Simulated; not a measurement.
**AlN: a point defect seen from the nuclei (Mg on an Al site)**

Wanted: the field gradients around Mg on an Al site in AlN, cell charge -1, before and after the neighbours move. The cell is a supercell built from an entry of the Crystallography Open Database (COD) (the entry's cell lengths or inner coordinates differ somewhat from later room-temperature determinations). Planned: a single point, then a relaxation, then a check of dr2_threshold with accuracy.

The COD entry's cell or inner coordinates are ideal or old and differ from later refinements, so a difference from it is no clean test against experiment.

Program: an electronic-structure code. Level of theory: DFT, PBE, plane-wave PAW, default files, scalar-relativistic, as far as a step names no other. These are calculated values, not measurements.

## Step 1: The system as given

Symmetry: P3m1, No. 156, trigonal system. Conventional cell: a = 6.226 Å, b = 6.226 Å, c = 9.962 Å, α = 90.00°, β = 90.00°, γ = 120.00°. Mg (site symmetry 3m) is surrounded by 4 N at 1.89 Å. Al (site symmetry 3m) has 4 N at 1.89 Å as nearest neighbours. Al (site symmetry m) has 4 N at 1.89 Å as nearest neighbours. Only part of the 16 independent sites is listed.

Coordinates:

```
Mg Al N
1.0
     6.22600    0.00000    0.00000
    -3.11300    5.39187    0.00000
     0.00000    0.00000    9.96200
Mg Al N
1 15 16
Cartesian
  0.0000 1.7973 0.0000
  0.0000 1.7973 4.9810
  -1.5565 4.4932 0.0000
  -1.5565 4.4932 4.9810
  3.1130 1.7973 0.0000
  3.1130 1.7973 4.9810
  1.5565 4.4932 0.0000
  1.5565 4.4932 4.9810
  1.5565 0.8986 2.4905
  1.5565 0.8986 7.4715
  0.0000 3.5946 2.4905
  0.0000 3.5946 7.4715
  4.6695 0.8986 2.4905
  4.6695 0.8986 7.4715
  3.1130 3.5946 2.4905
  3.1130 3.5946 7.4715
  0.0000 1.7973 1.8928
  0.0000 1.7973 6.8738
  -1.5565 4.4932 1.8928
  -1.5565 4.4932 6.8738
  3.1130 1.7973 1.8928
  3.1130 1.7973 6.8738
  1.5565 4.4932 1.8928
  1.5565 4.4932 6.8738
  1.5565 0.8986 4.3833
  1.5565 0.8986 9.3643
  0.0000 3.5946 4.3833
  0.0000 3.5946 9.3643
  4.6695 0.8986 4.3833
  4.6695 0.8986 9.3643
  3.1130 3.5946 4.3833
  3.1130 3.5946 9.3643
```

Atom 1 of the input is the impurity.

## Step 2: First run, atoms as given

Contents of input.yaml:

```yaml
crystal:
  lattice:
    - [6.226, 0.0, 0.0]
    - [-3.113, 5.391874164, 0.0]
    - [0.0, 0.0, 9.962]
  atoms:
    - { symbol: Mg, position: [0.1666666666, 0.3333333334, 0.0] }
    - { symbol: Al, position: [0.1666666666, 0.3333333334, 0.5] }
    - { symbol: Al, position: [0.1666666666, 0.8333333334, 0.0] }
    - { symbol: Al, position: [0.1666666666, 0.8333333334, 0.5] }
    - { symbol: Al, position: [0.6666666666, 0.3333333334, 0.0] }
    - { symbol: Al, position: [0.6666666666, 0.3333333334, 0.5] }
    - { symbol: Al, position: [0.6666666666, 0.8333333334, 0.0] }
    - { symbol: Al, position: [0.6666666666, 0.8333333334, 0.5] }
    - { symbol: Al, position: [0.3333333334, 0.1666666666, 0.25] }
    - { symbol: Al, position: [0.3333333334, 0.1666666666, 0.75] }
    - { symbol: Al, position: [0.3333333334, 0.6666666666, 0.25] }
    - { symbol: Al, position: [0.3333333334, 0.6666666666, 0.75] }
    - { symbol: Al, position: [0.8333333334, 0.1666666666, 0.25] }
    - { symbol: Al, position: [0.8333333334, 0.1666666666, 0.75] }
    - { symbol: Al, position: [0.8333333334, 0.6666666666, 0.25] }
    - { symbol: Al, position: [0.8333333334, 0.6666666666, 0.75] }
    - { symbol: "N", position: [0.1666666666, 0.3333333334, 0.19] }
    - { symbol: "N", position: [0.1666666666, 0.3333333334, 0.69] }
    - { symbol: "N", position: [0.1666666666, 0.8333333334, 0.19] }
    - { symbol: "N", position: [0.1666666666, 0.8333333334, 0.69] }
    - { symbol: "N", position: [0.6666666666, 0.3333333334, 0.19] }
    - { symbol: "N", position: [0.6666666666, 0.3333333334, 0.69] }
    - { symbol: "N", position: [0.6666666666, 0.8333333334, 0.19] }
    - { symbol: "N", position: [0.6666666666, 0.8333333334, 0.69] }
    - { symbol: "N", position: [0.3333333334, 0.1666666666, 0.44] }
    - { symbol: "N", position: [0.3333333334, 0.1666666666, 0.94] }
    - { symbol: "N", position: [0.3333333334, 0.6666666666, 0.44] }
    - { symbol: "N", position: [0.3333333334, 0.6666666666, 0.94] }
    - { symbol: "N", position: [0.8333333334, 0.1666666666, 0.44] }
    - { symbol: "N", position: [0.8333333334, 0.1666666666, 0.94] }
    - { symbol: "N", position: [0.8333333334, 0.6666666666, 0.44] }
    - { symbol: "N", position: [0.8333333334, 0.6666666666, 0.94] }
total_charge: -1
kpoints:
  mp_grid: { grid: [4, 4, 2] }
scf:
  occupations: { method: fermi_dirac, width: 0.01 }
hamiltonian:
  xc: pbe
  pseudopotentials: { kind: paw }
output:
  forces: true
  stress: true
  populations: true
  efg:
    quadrupole_moments_barn: { Mg: 0.1994, Al: 0.1466, "N": 0.02044 }
    contact_densities: true
```

Command:

```console
$ dft run input.yaml --threads 1 --pin off --max-ram 3072MiB --backend cpu --events-out ev --progress --plain --runs-dir out
```

Output:

```text
Warning: RAYON_NUM_THREADS=1 ignored (pool sized by the plan → 1); use --threads N
Engine: dft, aarch64-unknown-linux-gnu
Pseudopotentials: kind: paw
Pseudopotential: Mg, paw, valence charge 10, recommended cutoff 420 eV (normal), Mg.paw
Pseudopotential: Al, paw, valence charge 3, recommended cutoff 420 eV (normal), Al.paw
Pseudopotential: N, paw, valence charge 5, recommended cutoff 420 eV (normal), N.paw
Functional definition: PBE
  parameter kappa = 0.804
  parameter beta = 0.06672455060314922
  exchange = pbe_x(kappa = kappa, mu = beta*pi^2/3)
  correlation = pbe_c(beta = beta)
Crystal: 32 atoms, lattice volume = 334.422 Å³
Basis set: ecut = 420 eV, 6537 PW (Γ), exchange–correlation on 90×90×144 points (8 copies of the dense FFT grid, shifted against one another)
Bands: 100, of which v1, the nominal top of the filled ones, is band 68 counted from 1 (67 counted from 0)
Symmetry: 6 space group operations
Space group: P3m1 (ITA 156), of the structure as read, at distance tolerance 6.9e-5 Å
k-points: 8 of 32 (time reversal used)
Non-local potential: Mg, projectors of the file, l = 0: 3, l = 1: 2, l = 2: 1
Non-local potential: Al, projectors of the file, l = 0: 2, l = 1: 2, l = 2: 1
Non-local potential: N, projectors of the file, l = 0: 2, l = 1: 2, l = 2: 1
PAW form: soft (Blöchl's): semilocal exchange-correlation on the pseudo side does not see the compensation charge
PAW one-centre angular grid: Mg, 110 points (default); XC on 64 Gauss nodes
PAW one-centre angular grid: Al, 110 points (default); XC on 64 Gauss nodes
PAW one-centre angular grid: N, 110 points (default); XC on 64 Gauss nodes
Initial density: superposition of atomic densities (neutral atoms scaled as one to the charged cell's electrons: chi_scale 0, normalization atom), corrected by the library's trained network
Initial wavefunctions: pseudopotential atomic-orbital guess
Functional: x = pbe(κ = 0.804, μ = 0.2195149727645171), c = pbe(β = 0.06672455060314922)
SCF iter   1: F=—  HF=-16162.954701 eV  |F-HF|=—  |Δ(HF+E_count)|=         —  Δρ=1.01e-2  dr2=3.40e-1  ethr=1.77e-3  ⟨swp⟩=6.0  Hψ=3610  notcnv=0  defer=103
preconditioner: auto → Resta (q_TF=auto, 2.348 Å⁻¹)  ε∞=4.1  [insulator: Δε(μ)=3.435 eV  Ē_g=13.019 eV  σ=0.010 eV  W_gap=1.00  n_scr=72 (ndim 8)  ℏωp=23.0 eV  f_vac=0.000  D(μ)=0.00/eV (n_scr^D=0)  ε∞_Penn≈4.1]
SCF iter   2: F=—  HF=-16162.848583 eV  |F-HF|=—  |Δ(HF+E_count)|=   1.06e-1  Δρ=2.76e-3  dr2=2.71e-2  ethr=2.50e-4  ⟨swp⟩=2.0  Hψ=1513  notcnv=0  defer=199
SCF iter   3: F=—  HF=-16162.841374 eV  |F-HF|=—  |Δ(HF+E_count)|=   7.21e-3  Δρ=1.17e-3  dr2=5.37e-3  ethr=1.99e-5  ⟨swp⟩=2.0  Hψ=1201  notcnv=0  defer=199
SCF iter   4: F=—  HF=-16162.839751 eV  |F-HF|=—  |Δ(HF+E_count)|=   1.62e-3  Δρ=2.34e-4  dr2=1.74e-4  ethr=3.95e-6  ⟨swp⟩=2.0  Hψ=1202  notcnv=0  defer=199
SCF iter   5: F=—  HF=-16162.839747 eV  |F-HF|=—  |Δ(HF+E_count)|=   4.20e-6  Δρ=1.14e-4  dr2=3.93e-5  ethr=1.28e-7  ⟨swp⟩=2.0  Hψ=1145  notcnv=0  defer=199
SCF iter   6: F=—  HF=-16162.837782 eV  |F-HF|=—  |Δ(HF+E_count)|=   1.96e-3  Δρ=3.07e-5  dr2=2.62e-6  ethr=2.89e-8  ⟨swp⟩=2.5  Hψ=1067  notcnv=0  defer=199
SCF iter   7: F=—  HF=-16162.837783 eV  |F-HF|=—  |Δ(HF+E_count)|=   7.08e-7  Δρ=6.76e-6  dr2=1.64e-7  ethr=1.93e-9  ⟨swp⟩=2.0  Hψ=1170  notcnv=0  defer=199
SCF iter   8: F=-16162.837783 eV  HF=-16162.837783 eV  |F-HF|=4.28e-8  |Δ(HF+E_count)|=   1.08e-7  Δρ=4.42e-6  dr2=6.19e-8  ethr=7.35e-11  ⟨swp⟩=16.1  Hψ=4600  notcnv=0
SCF 1 converged in 8 iterations: F = -16162.837783 eV  dr2 = 6.19e-8
SCF converged after 8 iterations
Free energy (F): -16162.837783 eV
Harris-Foulkes:  -16162.837783 eV  (|F-HF|=4.28e-8)
Internal energy: -16162.837783 eV  (E = F + TS)
E sigma→0 (E₀):  -16162.837783 eV
Fermi energy:    9.590232 eV
--- Per-component energies (eV) ---
  E_band       = -54.666458
  E_kinetic    = 2621.329199
  E_local      = -5516.646896  (includes V_loc(G=0)·N_el)
  E_nonlocal   = 975.543543
  E_hartree    = 2003.964133
  E_xc         = -1630.070979
  E_vxc        = -1750.789877  (∫ρ·V_xc dr)
  E_paw        = -9346.076353  (= ΣΔE_a)
  E_vpaw       = -392.030739  (= ΣTr[D̂ρ^β])
  E_aug_tail   = 0.001557  (compensation charges beyond the density's cutoff)
  E_ewald      = -5270.881986
  E_smearing   = -0.000000  (= −TS)
  E_closure    = -0.000000  (closes the sum)
  E_deformation_potential = -17.148007  (in the stress; not in F)
  Σ components = -16162.837783   (vs F -16162.837783, Δ=0.00e0)
--- Forces (eV/Å), atoms counted from 1 ---
  atom   1  Mg    -0.00000000    -0.00000000    -0.36658408
  atom   2  Al    -0.00000000    -0.00000000    -0.23435905
  atom   3  Al     0.68026525     0.39275132    -0.77655667
  atom   4  Al     0.05175786     0.02988241     0.00259363
  atom   5  Al    -0.00000000    -0.78550265    -0.77655667
  atom   6  Al    -0.00000000    -0.05976482     0.00259363
  atom   7  Al    -0.68026525     0.39275132    -0.77655667
  atom   8  Al    -0.05175786     0.02988241     0.00259363
  atom   9  Al    -0.60113979     0.34706822    -0.75264941
  atom  10  Al     0.03554533    -0.02052210     1.06125832
  atom  11  Al    -0.00000000    -0.69413643    -0.75264941
  atom  12  Al     0.00000000     0.04104421     1.06125832
  atom  13  Al     0.60113979     0.34706822    -0.75264941
  atom  14  Al    -0.03554533    -0.02052210     1.06125832
  atom  15  Al     0.00000000     0.00000000    -0.45171850
  atom  16  Al     0.00000000     0.00000000     0.31433180
  atom  17  N     -0.00000000    -0.00000000     3.18565442
  atom  18  N     -0.00000000    -0.00000000    -0.53704496
  atom  19  N     -0.07213344    -0.04164626     0.62940647
  atom  20  N     -0.13701639    -0.07910645    -0.44980428
  atom  21  N     -0.00000000     0.08329253     0.62940647
  atom  22  N      0.00000000     0.15821290    -0.44980428
  atom  23  N      0.07213344    -0.04164626     0.62940647
  atom  24  N      0.13701639    -0.07910645    -0.44980428
  atom  25  N      0.15744482    -0.09090081     0.34479334
  atom  26  N      1.99713219    -1.15304481    -0.77695042
  atom  27  N      0.00000000     0.18180162     0.34479334
  atom  28  N      0.00000000     2.30608961    -0.77695042
  atom  29  N     -0.15744482    -0.09090081     0.34479334
  atom  30  N     -1.99713219    -1.15304481    -0.77695042
  atom  31  N      0.00000000     0.00000000     0.15052537
  atom  32  N      0.00000000     0.00000000     0.09263569
  max |Σ_I F_I| component: 2.86e-4 eV/Å
--- Stress (GPa, compression-positive) ---
        3.034015       0.000000       0.000000
        0.000000       3.034015       0.000000
        0.000000       0.000000       4.068349
  P = ⅓ Tr σ = 3.3788 GPa (33.788 kbar)
--- PAW observables at the nuclei: V_zz in 10²¹ V/m², potentials from the cell's mean, atoms counted from 1 ---
  atom   1  Mg V_zz =    +0.438467   η = 0.0000   by run symmetry: allowed   C_q = +2.1141 MHz
            electrostatic potential = -1107.609994 V   contact ρ = 7799.545804 e/Å³
  atom   2  Al V_zz =    +0.005048   η = 0.0000   by run symmetry: allowed   C_q = +0.0179 MHz
            electrostatic potential = -1230.798320 V   contact ρ = 10081.698203 e/Å³
  atom   3  Al V_zz =    +0.836849   η = 0.3178   by run symmetry: allowed   C_q = +2.9664 MHz
            electrostatic potential = -1231.610775 V   contact ρ = 10081.731923 e/Å³
  atom   4  Al V_zz =    +0.091078   η = 0.1018   by run symmetry: allowed   C_q = +0.3229 MHz
            electrostatic potential = -1230.775445 V   contact ρ = 10081.728588 e/Å³
  atom   5  Al V_zz =    +0.836849   η = 0.3178   by run symmetry: allowed   C_q = +2.9664 MHz
            electrostatic potential = -1231.610775 V   contact ρ = 10081.731922 e/Å³
  atom   6  Al V_zz =    +0.091078   η = 0.1018   by run symmetry: allowed   C_q = +0.3229 MHz
            electrostatic potential = -1230.775445 V   contact ρ = 10081.728589 e/Å³
  atom   7  Al V_zz =    +0.836849   η = 0.3178   by run symmetry: allowed   C_q = +2.9664 MHz
            electrostatic potential = -1231.610775 V   contact ρ = 10081.731923 e/Å³
  atom   8  Al V_zz =    +0.091078   η = 0.1018   by run symmetry: allowed   C_q = +0.3229 MHz
            electrostatic potential = -1230.775445 V   contact ρ = 10081.728588 e/Å³
  atom   9  Al V_zz =    +0.620486   η = 0.9339   by run symmetry: allowed   C_q = +2.1995 MHz
            electrostatic potential = -1231.161462 V   contact ρ = 10081.695916 e/Å³
  atom  10  Al V_zz =    -0.421691   η = 0.3106   by run symmetry: allowed   C_q = -1.4948 MHz
            electrostatic potential = -1231.175120 V   contact ρ = 10081.693109 e/Å³
  atom  11  Al V_zz =    +0.620486   η = 0.9339   by run symmetry: allowed   C_q = +2.1995 MHz
            electrostatic potential = -1231.161462 V   contact ρ = 10081.695917 e/Å³
  atom  12  Al V_zz =    -0.421691   η = 0.3106   by run symmetry: allowed   C_q = -1.4948 MHz
            electrostatic potential = -1231.175120 V   contact ρ = 10081.693110 e/Å³
  atom  13  Al V_zz =    +0.620486   η = 0.9339   by run symmetry: allowed   C_q = +2.1995 MHz
            electrostatic potential = -1231.161462 V   contact ρ = 10081.695916 e/Å³
  atom  14  Al V_zz =    -0.421691   η = 0.3106   by run symmetry: allowed   C_q = -1.4948 MHz
            electrostatic potential = -1231.175120 V   contact ρ = 10081.693109 e/Å³
  atom  15  Al V_zz =    +0.506662   η = 0.0000   by run symmetry: allowed   C_q = +1.7960 MHz
            electrostatic potential = -1230.942439 V   contact ρ = 10081.718154 e/Å³
  atom  16  Al V_zz =    +0.026784   η = 0.0000   by run symmetry: allowed   C_q = +0.0949 MHz
            electrostatic potential = -1230.940654 V   contact ρ = 10081.696864 e/Å³
  atom  17  N  V_zz =    -1.926010   η = 0.0000   by run symmetry: allowed   C_q = -0.9519 MHz
            electrostatic potential = -517.315601 V   contact ρ = 1413.099310 e/Å³
  atom  18  N  V_zz =    -0.339445   η = 0.0000   by run symmetry: allowed   C_q = -0.1678 MHz
            electrostatic potential = -516.445354 V   contact ρ = 1412.687775 e/Å³
  atom  19  N  V_zz =    +0.302838   η = 0.4347   by run symmetry: allowed   C_q = +0.1497 MHz
            electrostatic potential = -516.523961 V   contact ρ = 1412.689913 e/Å³
  atom  20  N  V_zz =    -0.310428   η = 0.3046   by run symmetry: allowed   C_q = -0.1534 MHz
            electrostatic potential = -516.401555 V   contact ρ = 1412.685307 e/Å³
  atom  21  N  V_zz =    +0.302838   η = 0.4347   by run symmetry: allowed   C_q = +0.1497 MHz
            electrostatic potential = -516.523961 V   contact ρ = 1412.689913 e/Å³
  atom  22  N  V_zz =    -0.310428   η = 0.3046   by run symmetry: allowed   C_q = -0.1534 MHz
            electrostatic potential = -516.401555 V   contact ρ = 1412.685307 e/Å³
  atom  23  N  V_zz =    +0.302838   η = 0.4347   by run symmetry: allowed   C_q = +0.1497 MHz
            electrostatic potential = -516.523961 V   contact ρ = 1412.689913 e/Å³
  atom  24  N  V_zz =    -0.310428   η = 0.3046   by run symmetry: allowed   C_q = -0.1534 MHz
            electrostatic potential = -516.401555 V   contact ρ = 1412.685307 e/Å³
  atom  25  N  V_zz =    -0.394867   η = 0.2972   by run symmetry: allowed   C_q = -0.1952 MHz
            electrostatic potential = -516.246840 V   contact ρ = 1412.693051 e/Å³
  atom  26  N  V_zz =    -2.616689   η = 0.1623   by run symmetry: allowed   C_q = -1.2933 MHz
            electrostatic potential = -517.649683 V   contact ρ = 1412.936982 e/Å³
  atom  27  N  V_zz =    -0.394867   η = 0.2972   by run symmetry: allowed   C_q = -0.1952 MHz
            electrostatic potential = -516.246840 V   contact ρ = 1412.693051 e/Å³
  atom  28  N  V_zz =    -2.616689   η = 0.1623   by run symmetry: allowed   C_q = -1.2933 MHz
            electrostatic potential = -517.649683 V   contact ρ = 1412.936982 e/Å³
  atom  29  N  V_zz =    -0.394867   η = 0.2972   by run symmetry: allowed   C_q = -0.1952 MHz
            electrostatic potential = -516.246840 V   contact ρ = 1412.693051 e/Å³
  atom  30  N  V_zz =    -2.616689   η = 0.1623   by run symmetry: allowed   C_q = -1.2933 MHz
            electrostatic potential = -517.649683 V   contact ρ = 1412.936982 e/Å³
  atom  31  N  V_zz =    -0.252225   η = 0.0000   by run symmetry: allowed   C_q = -0.1247 MHz
            electrostatic potential = -516.176076 V   contact ρ = 1412.672117 e/Å³
  atom  32  N  V_zz =    +0.551364   η = 0.0000   by run symmetry: allowed   C_q = +0.2725 MHz
            electrostatic potential = -516.752922 V   contact ρ = 1412.678833 e/Å³
--- Band table (eV; the first three rows and the last of 8) ---
  k-point 0: bands = ["-63.6501", "-30.4335", "-30.4183", "-30.4183", "-8.1528", "-7.2446", "-6.9725", "-6.2876", "-6.2876", "-6.2784", "-5.8971", "-5.8841", "-5.8841", "-5.7508", "-5.7386", "-5.7386", "-5.1743", "-4.9150", "-4.5932", "-4.5932", "1.1346", "1.2723", "1.2723", "1.3236", "1.3925", "1.4980", "1.4980", "1.9769", "1.9769", "2.1874", "3.0820", "3.0820", "3.6581", "3.6990", "3.7693", "3.7693", "3.8226", "4.3822", "4.8871", "4.9127", "4.9127", "5.2355", "5.2355", "5.4091", "5.5299", "5.5822", "5.5822", "5.6661", "5.6661", "5.7899", "5.8025", "5.9018", "5.9018", "6.0727", "6.0727", "6.2068", "6.2068", "6.4139", "6.4400", "6.4400", "6.7727", "6.7727", "6.8152", "6.8369", "6.8369", "7.3306", "7.8635", "7.8635", "11.3042", "12.2516", "12.2516", "12.3053", "12.3891", "12.3891", "12.4226", "12.8778", "12.8778", "12.9320", "13.3422", "13.3851", "13.3869", "13.3869", "13.5767", "14.3219", "15.3018", "15.3018", "15.4293", "16.3165", "16.3165", "16.4801", "16.4801", "16.5520", "16.8549", "17.3725", "17.3885", "17.4555", "17.4555", "17.8177", "17.9538", "17.9913"]
[... 3 lines left out ...]
--- Löwdin populations: 32 sites ---
  site symbol       q [e]
     0     Mg      8.3663
     1     Al      1.9216
     2     Al      1.9701
     3     Al      1.9273
     4     Al      1.9701
     5     Al      1.9273
     6     Al      1.9701
     7     Al      1.9273
     8     Al      1.9538
     9     Al      1.9444
    10     Al      1.9538
    11     Al      1.9444
    12     Al      1.9538
    13     Al      1.9444
    14     Al      1.9266
    15     Al      1.9164
    16      N      6.1787
    17      N      6.0562
    18      N      6.0513
    19      N      6.0511
    20      N      6.0513
    21      N      6.0511
    22      N      6.0513
    23      N      6.0511
    24      N      6.0515
    25      N      6.1917
    26      N      6.0515
    27      N      6.1917
    28      N      6.0515
    29      N      6.1917
    30      N      6.0499
    31      N      6.0568
  spilling = 0.008116 (of n_electrons = 136.000000)
```

Wall time 36 s (1 thread of Arm Neoverse V1, shared host); peak memory 0.63 GiB.

At the end: gap on the mesh 3.44 eV, largest force 3.186 eV/Å, pressure 3.4 GPa.

Like atoms gathered into sites: 11 of 16, those nearest the defect, the farthest of each element and the two largest gradients.

```csv
site,atoms,distance from the defect (Å),V_zz (10²¹ V/m²),η,C_Q (MHz)
Mg,1,0.00,0.44,0.00,2.11 (²⁵Mg)
N17,17,1.89,-1.93,0.00,-0.952 (¹⁴N)
N26,"26, 28, 30",1.89,-2.62,0.16,-1.29 (¹⁴N)
Al9,"9, 11, 13",3.07,0.62,0.93,2.20 (²⁷Al)
Al10,"10, 12, 14",3.07,-0.42,0.31,-1.49 (²⁷Al)
N18,18,3.09,-0.34,0.00,-0.168 (¹⁴N)
Al3,"3, 5, 7",3.11,0.84,0.32,2.97 (²⁷Al)
N19,"19, 21, 23",3.64,0.30,0.43,0.150 (¹⁴N)
N32,32,3.64,0.55,0.00,0.273 (¹⁴N)
N31,31,5.67,-0.25,0.00,-0.125 (¹⁴N)
Al4,"4, 6, 8",5.87,0.091,0.10,0.323 (²⁷Al)
```

Conventions: |V_zz| ≥ |V_yy| ≥ |V_xx|, η = (V_xx − V_yy)/V_zz, C_Q = eQV_zz/h. Nuclear quadrupole moments: year-2017 set (Pyykkö).

Direction of the V_zz axis (Cartesian unit vector):

```csv
site,atom,x,y,z
Mg,1,0.00,0.00,1.00
Al3,3,0.25,0.14,0.96
Al4,4,0.23,0.13,0.96
Al10,10,0.14,-0.08,0.99
Al15,15,0.00,0.00,1.00
N17,17,0.00,0.00,1.00
N18,18,0.00,0.00,1.00
N19,19,0.82,0.47,0.32
N20,20,0.29,0.17,0.94
```

[end of part 1 of 3]
